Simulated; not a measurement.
**CH7BSi2: single points with varied inputs**

Aim: run CH7BSi2 under a spread of inputs, and see what each costs and gives.

The runs use an electronic-structure code, Gaussian basis; the settings change from run to run.

1 further run of the same task is left out (it didn't finish).

## 1. The relaxed structure

The geometry comes from an earlier relaxation with PBE0-D4 in a triple-zeta def2 set; it is a stationary point, not always the lowest conformer.

SMILES `B[SiH]1C[SiH2]1`, 11 atoms, charge 0, spin multiplicity 1.

Atoms are counted from 1 here; the program's logs count them from 0.

Bond lengths: B1–Si2 1.925 Å, B1–H5 1.202 Å, B1–H6 1.196 Å, Si2–C3 1.869 Å, Si2–Si4 2.390 Å, Si2–H7 1.496 Å, C3–Si4 1.913 Å, C3–H8 1.089 Å, C3–H9 1.087 Å, Si4–H10 1.483 Å, Si4–H11 1.479 Å. Angles: Si2–B1–H5 119.3°, Si2–B1–H6 116.9°, H5–B1–H6 118.7°, B1–Si2–C3 104.4°, B1–Si2–Si4 59.8°, B1–Si2–H7 121.0°, C3–Si2–Si4 51.6°, C3–Si2–H7 109.4°, Si4–Si2–H7 110.2°, Si2–C3–Si4 78.4°, Si2–C3–H8 115.3°, Si2–C3–H9 118.6°, Si4–C3–H8 110.3°, Si4–C3–H9 119.0°, H8–C3–H9 111.5°, Si2–Si4–C3 50.0°, Si2–Si4–H10 112.7°, Si2–Si4–H11 135.5° and more.

## 2. wB97/def2-TZVP

This run has atoms shaken by 0.03 Å, the search for lower states set to light.

The input, in.yaml:

```yaml
crystal:
  periodic: [false, false, false]
  atoms:
    - {symbol: B, position_ang: [-1.022533, 1.137313, -0.519731]}
    - {symbol: Si, position_ang: [0.127168, 0.919281, 1.040009]}
    - {symbol: C, position_ang: [0.430758, -0.923680, 1.118548]}
    - {symbol: Si, position_ang: [0.220077, -0.608082, -0.788550]}
    - {symbol: H, position_ang: [-1.989368, 0.598504, -0.562231]}
    - {symbol: H, position_ang: [-0.771280, 2.186157, -1.089936]}
    - {symbol: H, position_ang: [1.445199, 1.515378, 1.141957]}
    - {symbol: H, position_ang: [-0.419459, -1.519860, 1.491185]}
    - {symbol: H, position_ang: [1.326690, -1.331677, 1.443566]}
    - {symbol: H, position_ang: [1.446123, -0.686248, -1.499136]}
    - {symbol: H, position_ang: [-0.744044, -1.513003, -1.411728]}
basis:
  gaussian: {orbitals: def2-TZVP}
hamiltonian: {xc: {name: wB97}}
scf: {lower_state_search: light}
output: {forces: true}
```

Launch:

```
dft run in.yaml --threads 2 --pin off --events-out ev --progress --plain --max-ram 4352MiB
```

The log of the run:

```text
Functional definition: wB97
  name "wB97"
  cite "Chai & Head-Gordon, J. Chem. Phys. 128, 084106 (2008) doi:10.1063/1.2834918"
  cite "Becke, J. Chem. Phys. 107, 8554 (1997) doi:10.1063/1.475007"
  parameter omega = 0.4/bohr
  parameter cx1 = 1.13116
  parameter cx2 = -2.74915
  parameter cx3 = 12.0900
  parameter cx4 = -5.71642
  parameter css1 = -2.55352
  parameter css2 = 11.8926
  parameter css3 = -26.9452
  parameter css4 = 17.0927
  parameter cos1 = 3.99051
  parameter cos2 = -17.0066
  parameter cos3 = 1.07292
  parameter cos4 = 8.88211
  # The coefficients of nought are those of the uniform gas.
  exchange = spin_sum(e_x_unif_sr(omega)*poly(b97_u_x, 1, cx1, cx2, cx3, cx4)) + exact_x_lr(omega)
  correlation = spin_sum(e_c_pw_same_spin*poly(b97_u_same, 1, css1, css2, css3, css4))
      + integral(e_c_pw_opposite_spin*poly(b97_u_opposite, 1, cos1, cos2, cos3, cos4))
1161 factors; their error is unknown
463 factors; integrals over basis functions are off by at most 1.8e-5 eV
mean field evaluation 1: about -17577.4584 eV, gradient 3.6e1 eV
mean field evaluation 2: about -17579.4264 eV, gradient 2.6e1 eV
mean field evaluation 4: about -17581.0537 eV, gradient 1.3e0 eV
mean field evaluation 8: about -17581.0619 eV, gradient 5.5e-2 eV
mean field evaluation 16: about -17581.0388 eV, gradient 9.5e-5 eV
mean field -17581.03880757 eV, -646.0912593220 hartree, gradient 3.0e-5 eV, S^2 0.000000; 0 other end points of the search recorded, 0 dependent functions left out
the calculation of the forces begins
reference -17581.03879487 eV, -646.0912588553 hartree; 23, 23 occupied and 155, 155 virtual orbitals, 1161 factors
Total energy: -17581.03879487 eV, -646.0912588553 hartree
Atom 0 at    -1.022533     1.137313    -0.519731 Å, force     3.026609     1.918666     0.308774 eV/Å
Atom 1 at     0.127168     0.919281     1.040009 Å, force    -0.533004    -0.881587    -0.379181 eV/Å
Atom 2 at     0.430758    -0.923680     1.118548 Å, force    -2.286566     0.508896    -0.775525 eV/Å
Atom 3 at     0.220077    -0.608082    -0.788550 Å, force    -0.995633    -0.186105     1.065533 eV/Å
Atom 4 at    -1.989368     0.598504    -0.562231 Å, force    -2.451869    -1.135012    -0.233062 eV/Å
Atom 5 at    -0.771280     2.186157    -1.089936 Å, force    -0.398267    -0.374337     0.127944 eV/Å
Atom 6 at     1.445199     1.515378     1.141957 Å, force     0.605072     0.586304     0.009421 eV/Å
Atom 7 at    -0.419459    -1.519860     1.491185 Å, force     0.270013     0.233890    -0.253168 eV/Å
Atom 8 at     1.326690    -1.331677     1.443566 Å, force     1.826541    -0.598172     0.719080 eV/Å
Atom 9 at     1.446123    -0.686248    -1.499136 Å, force     1.164964     0.132645    -0.545989 eV/Å
Atom 10 at    -0.744044    -1.513003    -1.411728 Å, force    -0.227860    -0.205189    -0.043827 eV/Å
Dipole moment:     0.246909    -0.198175     0.328746 e Å
```

Run time: 11 s. Hardware: 2 threads of Arm Neoverse V1, shared host; peak memory 0.34 GiB.

Largest force 3.597 eV/Å, dipole 2.19 D.

## 3. B97M-V/def2-mTZVP

Set apart from the defaults: atoms shaken by 0.15 Å, density fitting with def2-universal-jkfit.

The input, in.yaml:

```yaml
crystal:
  periodic: [false, false, false]
  atoms:
    - {symbol: B, position_ang: [-0.959649, 1.075231, -0.566183]}
    - {symbol: Si, position_ang: [0.291850, 0.952522, 1.081311]}
    - {symbol: C, position_ang: [0.429499, -0.620366, 1.171077]}
    - {symbol: Si, position_ang: [0.255018, -0.509665, -0.631158]}
    - {symbol: H, position_ang: [-2.346245, 0.430208, -0.551604]}
    - {symbol: H, position_ang: [-0.927617, 2.362729, -1.303176]}
    - {symbol: H, position_ang: [1.529992, 1.798180, 1.158587]}
    - {symbol: H, position_ang: [-0.528557, -1.639070, 1.510171]}
    - {symbol: H, position_ang: [1.428083, -1.435231, 1.641096]}
    - {symbol: H, position_ang: [1.464923, -0.621565, -1.450806]}
    - {symbol: H, position_ang: [-0.641288, -1.389530, -1.179473]}
basis:
  gaussian: {orbitals: def2-mTZVP, fitting: {mean_field: def2-universal-jkfit}}
hamiltonian: {xc: {name: B97M-V}}
output: {forces: true}
```

Same command.

The log of the run:

```text
Functional definition: B97M-V
  name "B97M-V"
  cite "Mardirossian & Head-Gordon, J. Chem. Phys. 142, 074111 (2015) doi:10.1063/1.4907719"
  cite "Becke, J. Chem. Phys. 107, 8554 (1997) doi:10.1063/1.475007"
  cite "Vydrov & Van Voorhis, J. Chem. Phys. 133, 244103 (2010) doi:10.1063/1.3521275"
  # Of w^i u^j: cxij and so on, Table III.
  parameter cx00 = 1.000
  parameter cx01 = 1.308
  parameter cx02 = 1.901
  parameter cx10 = 0.416
  parameter cx11 = 3.070
  parameter css00 = 1.000
  parameter css02 = -1.855
  parameter css10 = -5.668
  parameter css32 = -20.497
  parameter css42 = -20.364
  parameter cos00 = 1.000
  parameter cos01 = 1.573
  parameter cos03 = -6.298
  parameter cos10 = 2.535
  parameter cos32 = -6.427
  parameter b = 6.0
  parameter c = 0.01
  gx(w, u) = cx00 + cx01*u + cx02*u^2 + (cx10 + cx11*u)*w
  gss(w, u) = css00 + css02*u^2 + css10*w + (css32*w^3 + css42*w^4)*u^2
  gos(w, u) = cos00 + cos01*u + cos03*u^3 + cos10*w + cos32*w^3*u^2
  exchange = spin_sum(e_x_unif_s*gx(b97_w, b97_u_x))
  correlation = spin_sum(e_c_pw_mod_same_spin*gss(b97_w, b97_u_same))
      + integral(e_c_pw_mod_opposite_spin*gos(b97_w_opposite, b97_u_opposite)) + vv10(b, c)
532 factors; integrals over basis functions are off by at most 7.4e-1 eV
mean field evaluation 1: about -17561.4948 eV, gradient 6.2e1 eV
mean field evaluation 2: about -17534.2776 eV, gradient 1.0e2 eV
mean field evaluation 4: about -17572.7471 eV, gradient 7.3e0 eV
mean field evaluation 8: about -17572.9129 eV, gradient 1.3e-1 eV
mean field evaluation 16: about -17572.9130 eV, gradient 2.5e-5 eV
mean field -17572.91297798 eV, -645.7926405924 hartree, gradient 2.5e-5 eV, S^2 0.000000; 0 other end points of the search recorded, 0 dependent functions left out
the calculation of the forces begins
reference -17572.91305036 eV, -645.7926432524 hartree; 23, 23 occupied and 80, 80 virtual orbitals, 532 factors
Total energy: -17572.91305036 eV, -645.7926432524 hartree
Atom 0 at    -0.959649     1.075231    -0.566183 Å, force    -2.379241     2.749117    -0.479549 eV/Å
Atom 1 at     0.291850     0.952522     1.081311 Å, force    -2.869691     9.834951    -0.287118 eV/Å
Atom 2 at     0.429499    -0.620366     1.171077 Å, force     2.127671   -15.457436     4.853741 eV/Å
Atom 3 at     0.255018    -0.509665    -0.631158 Å, force     0.910513    -0.138771    -2.791362 eV/Å
Atom 4 at    -2.346245     0.430208    -0.551604 Å, force     3.084139     1.403305     0.139418 eV/Å
Atom 5 at    -0.927617     2.362729    -1.303176 Å, force     0.030177    -2.875750     1.656627 eV/Å
Atom 6 at     1.529992     1.798180     1.158587 Å, force     0.175889    -0.309084    -0.032037 eV/Å
Atom 7 at    -0.528557    -1.639070     1.510171 Å, force     2.394383     3.705962    -0.863000 eV/Å
Atom 8 at     1.428083    -1.435231     1.641096 Å, force    -2.620029     2.903439    -1.499552 eV/Å
Atom 9 at     1.464923    -0.621565    -1.450806 Å, force     0.605932     0.149225     0.087830 eV/Å
Atom 10 at    -0.641288    -1.389530    -1.179473 Å, force    -1.459743    -1.964959    -0.784999 eV/Å
Dipole moment:     0.414632    -0.421374     0.535942 e Å
```

Run time: 8.5 s. Hardware: 2 threads of Arm Neoverse V1, shared host.

Largest force 16.341 eV/Å, dipole 3.83 D.

## 4. SPW92/def2-TZVP

The input, in.yaml:

```yaml
crystal:
  periodic: [false, false, false]
  atoms:
    - {symbol: B, position_ang: [-0.958791, 1.193811, -0.547940]}
    - {symbol: Si, position_ang: [0.152193, 0.916877, 0.999135]}
    - {symbol: C, position_ang: [0.399092, -0.934744, 1.069076]}
    - {symbol: Si, position_ang: [0.201085, -0.643608, -0.811081]}
    - {symbol: H, position_ang: [-2.018427, 0.630092, -0.620297]}
    - {symbol: H, position_ang: [-0.814062, 2.222001, -1.141106]}
    - {symbol: H, position_ang: [1.477026, 1.600670, 1.128583]}
    - {symbol: H, position_ang: [-0.447301, -1.502337, 1.454383]}
    - {symbol: H, position_ang: [1.342615, -1.319541, 1.446422]}
    - {symbol: H, position_ang: [1.507742, -0.664862, -1.511834]}
    - {symbol: H, position_ang: [-0.775771, -1.555259, -1.444742]}
basis:
  gaussian: {orbitals: def2-TZVP}
hamiltonian: {xc: {name: SPW92}}
output: {forces: true}
```

Same command.

The log of the run:

```text
Functional definition: SPW92
  name "SPW92"
  cite "Dirac, Proc. Camb. Phil. Soc. 26, 376 (1930) doi:10.1017/S0305004100016108"
  cite "Slater, Phys. Rev. 81, 385 (1951) doi:10.1103/PhysRev.81.385"
  cite "Perdew & Wang, Phys. Rev. B 45, 13244 (1992) doi:10.1103/PhysRevB.45.13244"
  exchange = slater_x
  correlation = pw_c
1161 factors; their error is unknown
mean field evaluation 1: about -17484.2434 eV, gradient 7.7e1 eV
mean field evaluation 2: about -17446.6070 eV, gradient 1.2e2 eV
mean field evaluation 4: about -17499.8975 eV, gradient 1.2e1 eV
mean field evaluation 8: about -17500.4281 eV, gradient 1.9e-1 eV
mean field evaluation 16: about -17500.4058 eV, gradient 2.7e-3 eV
mean field -17500.40577574 eV, -643.1280500574 hartree, gradient 3.3e-5 eV, S^2 0.000000; 0 other end points of the search recorded, 0 dependent functions left out
the calculation of the forces begins
reference -17500.40581997 eV, -643.1280516829 hartree; 23, 23 occupied and 155, 155 virtual orbitals, 1161 factors
Total energy: -17500.40581997 eV, -643.1280516829 hartree
Atom 0 at    -0.958791     1.193811    -0.547940 Å, force     0.367115    -0.292438     0.206968 eV/Å
Atom 1 at     0.152193     0.916877     0.999135 Å, force    -0.268117    -0.201339    -0.208998 eV/Å
Atom 2 at     0.399092    -0.934744     1.069076 Å, force    -0.056037     0.402218    -0.362231 eV/Å
Atom 3 at     0.201085    -0.643608    -0.811081 Å, force    -0.146921     0.330572     0.369388 eV/Å
Atom 4 at    -2.018427     0.630092    -0.620297 Å, force    -0.137600    -0.090206    -0.018775 eV/Å
Atom 5 at    -0.814062     2.222001    -1.141106 Å, force     0.011727     0.160823    -0.073367 eV/Å
Atom 6 at     1.477026     1.600670     1.128583 Å, force     0.172534     0.069503    -0.003042 eV/Å
Atom 7 at    -0.447301    -1.502337     1.454383 Å, force    -0.248974    -0.164801     0.096186 eV/Å
Atom 8 at     1.342615    -1.319541     1.446422 Å, force     0.284187    -0.112676     0.116766 eV/Å
Atom 9 at     1.507742    -0.664862    -1.511834 Å, force     0.154089     0.010927    -0.060466 eV/Å
Atom 10 at    -0.775771    -1.555259    -1.444742 Å, force    -0.132003    -0.112581    -0.062431 eV/Å
Dipole moment:     0.220964    -0.272245     0.300716 e Å
```

Wall time 2.2 s (2 threads of Arm Neoverse V1, shared host).

Largest force 0.544 eV/Å, dipole 2.22 D.

## 5. wB97X-V/def2-TZVPP

Options: a point charge of -1.00 e beside it.

in.yaml: that of step 4 with these lines changed.

```diff
@@ -15,4 +15,4 @@
 basis:
-  gaussian: {orbitals: def2-TZVP}
-hamiltonian: {xc: {name: SPW92}}
+  gaussian: {orbitals: def2-TZVPP, point_charges: [{charge: -1.00, position_ang: [4.561, 0.834, 0.182]}]}
+hamiltonian: {xc: {name: wB97X-V}}
 output: {forces: true}
```

Same command.

The log of the run:

```text
Functional definition: wB97X-V
  name "wB97X-V"
  cite "Mardirossian & Head-Gordon, Phys. Chem. Chem. Phys. 16, 9904 (2014) doi:10.1039/C3CP54374A"
  cite "Becke, J. Chem. Phys. 107, 8554 (1997) doi:10.1063/1.475007"
  cite "Vydrov & Van Voorhis, J. Chem. Phys. 133, 244103 (2010) doi:10.1063/1.3521275"
  parameter omega = 0.3/bohr
  parameter cx = 0.167
  parameter cx1 = 0.603
  parameter cx2 = 1.194
  parameter css0 = 0.556
  parameter css1 = -0.257
  parameter cos0 = 1.219
  parameter cos1 = -1.850
  parameter b = 6.0
  parameter c = 0.01
  exchange = spin_sum(e_x_unif_sr(omega)*poly(b97_u_x, 1 - cx, cx1, cx2)) + cx*exact_x_sr(omega) + exact_x_lr(omega)
  correlation = spin_sum(e_c_pw_same_spin*poly(b97_u_same, css0, css1))
      + integral(e_c_pw_opposite_spin*poly(b97_u_opposite, cos0, cos1)) + vv10(b, c)
1344 factors; their error is unknown
336 factors; integrals over basis functions are off by at most 1.2e-5 eV
mean field evaluation 1: about -17575.2736 eV, gradient 4.0e1 eV
mean field evaluation 2: about -17577.3256 eV, gradient 3.0e1 eV
mean field evaluation 4: about -17579.5527 eV, gradient 1.4e0 eV
mean field evaluation 8: about -17579.5693 eV, gradient 6.4e-2 eV
mean field evaluation 16: about -17579.5744 eV, gradient 2.2e-4 eV
mean field -17579.57442988 eV, -646.0374444347 hartree, gradient 6.7e-5 eV, S^2 0.000000; 0 other end points of the search recorded, 0 dependent functions left out
the calculation of the forces begins
reference -17579.57442749 eV, -646.0374443466 hartree; 23, 23 occupied and 221, 221 virtual orbitals, 1344 factors
Total energy: -17579.57442749 eV, -646.0374443466 hartree
Atom 0 at    -0.958791     1.193811    -0.547940 Å, force    -0.091944    -0.131794     0.141517 eV/Å
Atom 1 at     0.152193     0.916877     0.999135 Å, force     0.541557     0.116027    -0.117735 eV/Å
Atom 2 at     0.399092    -0.934744     1.069076 Å, force    -0.223005    -0.055480     0.095514 eV/Å
Atom 3 at     0.201085    -0.643608    -0.811081 Å, force     0.387000     0.072062    -0.130993 eV/Å
Atom 4 at    -2.018427     0.630092    -0.620297 Å, force    -0.099002     0.011511    -0.036448 eV/Å
Atom 5 at    -0.814062     2.222001    -1.141106 Å, force     0.000785     0.027784    -0.039174 eV/Å
Atom 6 at     1.477026     1.600670     1.128583 Å, force    -0.175669    -0.035865     0.061518 eV/Å
Atom 7 at    -0.447301    -1.502337     1.454383 Å, force    -0.050185    -0.035892    -0.007121 eV/Å
Atom 8 at     1.342615    -1.319541     1.446422 Å, force     0.073475     0.100483    -0.060419 eV/Å
Atom 9 at     1.507742    -0.664862    -1.511834 Å, force    -0.139724    -0.002264     0.014167 eV/Å
Atom 10 at    -0.775771    -1.555259    -1.444742 Å, force    -0.062195    -0.029339     0.028585 eV/Å
Dipole moment:     0.674983    -0.187453     0.395526 e Å
```

It took 18 s on 2 threads of Arm Neoverse V1, shared host; peak memory 0.86 GiB.

Largest force 0.566 eV/Å, dipole 3.86 D.

## 6. B2PLYP/aug-cc-pVDZ

Options: unrestricted orbitals, coordinates scaled by 1.05, relativity set to none.

The input, in.yaml:

```yaml
crystal:
  periodic: [false, false, false]
  atoms:
    - {symbol: B, position_ang: [-1.006731, 1.253502, -0.575337]}
    - {symbol: Si, position_ang: [0.159803, 0.962721, 1.049091]}
    - {symbol: C, position_ang: [0.419046, -0.981482, 1.122530]}
    - {symbol: Si, position_ang: [0.211139, -0.675788, -0.851635]}
    - {symbol: H, position_ang: [-2.119349, 0.661597, -0.651311]}
    - {symbol: H, position_ang: [-0.854766, 2.333101, -1.198162]}
    - {symbol: H, position_ang: [1.550878, 1.680703, 1.185012]}
    - {symbol: H, position_ang: [-0.469666, -1.577454, 1.527102]}
    - {symbol: H, position_ang: [1.409746, -1.385518, 1.518743]}
    - {symbol: H, position_ang: [1.583129, -0.698105, -1.587425]}
    - {symbol: H, position_ang: [-0.814560, -1.633022, -1.516979]}
basis:
  gaussian: {orbitals: aug-cc-pVDZ}
magnetization: {spin_polarized: true, initial_magnetization: 0}
hamiltonian: {xc: {name: B2PLYP}, pseudopotentials: {relativity: none}}
```

The command is unchanged.

The log of the run:

```text
Functional definition: B2PLYP
  name "B2PLYP"
  cite "Grimme, J. Chem. Phys. 124, 034108 (2006) doi:10.1063/1.2148954"
  cite "Becke, Phys. Rev. A 38, 3098 (1988) doi:10.1103/PhysRevA.38.3098"
  cite "Lee, Yang & Parr, Phys. Rev. B 37, 785 (1988) doi:10.1103/PhysRevB.37.785"
  parameter a = 0.53
  parameter c = 0.27
  exchange = (1 - a)*b88_x + a*exact_x
  correlation = (1 - c)*lyp_c + c*(mp2_os + mp2_ss)
1611 factors; integrals over basis functions are off by at most 8.8e-4 eV
mean field evaluation 1: about -17561.3685 eV, gradient 3.1e1 eV
mean field evaluation 2: about -17561.4082 eV, gradient 3.1e1 eV
mean field evaluation 4: about -17567.0985 eV, gradient 2.7e0 eV
mean field evaluation 8: about -17567.1557 eV, gradient 8.9e-2 eV
mean field evaluation 16: about -17567.1558 eV, gradient 5.2e-5 eV
mean field -17567.15580753 eV, -645.5810684808 hartree, gradient 9.2e-6 eV, S^2 0.000000; 2 other end points of the search recorded, 0 dependent functions left out
12 core orbitals not correlated: weight in the atoms' cores, before any rotation towards them, 1.000 or more for the frozen orbitals, at most 0.000 for the correlated occupied ones
reference -17567.15604861 eV, -645.5810773405 hartree; 11, 11 occupied and 140, 140 virtual orbitals, 1611 factors
second order -16.01637244 eV of doubles, -0.00000000 eV of singles
Total energy: -17571.48046917 eV, -645.7399968648 hartree
```

Wall time 18 s (2 threads of Arm Neoverse V1, shared host); peak memory 0.59 GiB.

⟨S²⟩ 0.000.

## 7. RPA/ANO-RCC-VTZP

This run has charge +1, multiplicity 2, atoms shaken by 0.03 Å.

The input, in.yaml:

```yaml
crystal:
  periodic: [false, false, false]
  atoms:
    - {symbol: B, position_ang: [-0.966903, 1.211267, -0.558922]}
    - {symbol: Si, position_ang: [0.162718, 0.867089, 0.988985]}
    - {symbol: C, position_ang: [0.427284, -0.954148, 1.083077]}
    - {symbol: Si, position_ang: [0.204178, -0.642285, -0.782547]}
    - {symbol: H, position_ang: [-2.023619, 0.631563, -0.603812]}
    - {symbol: H, position_ang: [-0.777494, 2.211395, -1.123640]}
    - {symbol: H, position_ang: [1.488671, 1.565019, 1.138993]}
    - {symbol: H, position_ang: [-0.476183, -1.485404, 1.411478]}
    - {symbol: H, position_ang: [1.398187, -1.288879, 1.463787]}
    - {symbol: H, position_ang: [1.484996, -0.705409, -1.469977]}
    - {symbol: H, position_ang: [-0.745397, -1.548197, -1.454279]}
basis:
  gaussian: {orbitals: ANO-RCC-VTZP}
total_charge: 1
magnetization: {spin_polarized: true, initial_magnetization: 1}
hamiltonian: {xc: {name: HF}}
correlation: {method: rpa}
```

Launched as before.

The log of the run:

```text
Functional definition: HF
  name "HF"
  cite "Fock, Z. Phys. 61, 126 (1930) doi:10.1007/BF01340294"
  parent pbe
  exchange = exact_x
  correlation = 0
1301 factors; integrals over basis functions are off by at most 1.0e-3 eV
mean field evaluation 1: about -17557.1012 eV, gradient 2.9e1 eV
mean field evaluation 2: about -17557.2413 eV, gradient 2.9e1 eV
mean field evaluation 4: about -17562.3115 eV, gradient 3.0e0 eV
mean field evaluation 8: about -17562.4596 eV, gradient 2.5e-1 eV
mean field -17562.46376091 eV, -645.4086389481 hartree, gradient 3.3e-6 eV, S^2 0.781415; 0 other end points of the search recorded, 0 dependent functions left out
12 core orbitals not correlated: weight in the atoms' cores, before any rotation towards them, 1.000 or more for the frozen orbitals, at most 0.000 for the correlated occupied ones
reference -17562.46376091 eV, -645.4086389481 hartree; 11, 10 occupied and 203, 204 virtual orbitals, 1301 factors
Total energy: -17580.15325926 eV, -646.0587160218 hartree
Relativity: scalar
```

Run time: 16 s. Hardware: 2 threads of Arm Neoverse V1, shared host; peak memory 0.68 GiB.

⟨S²⟩ 0.781.

[end of part 1 of 2]
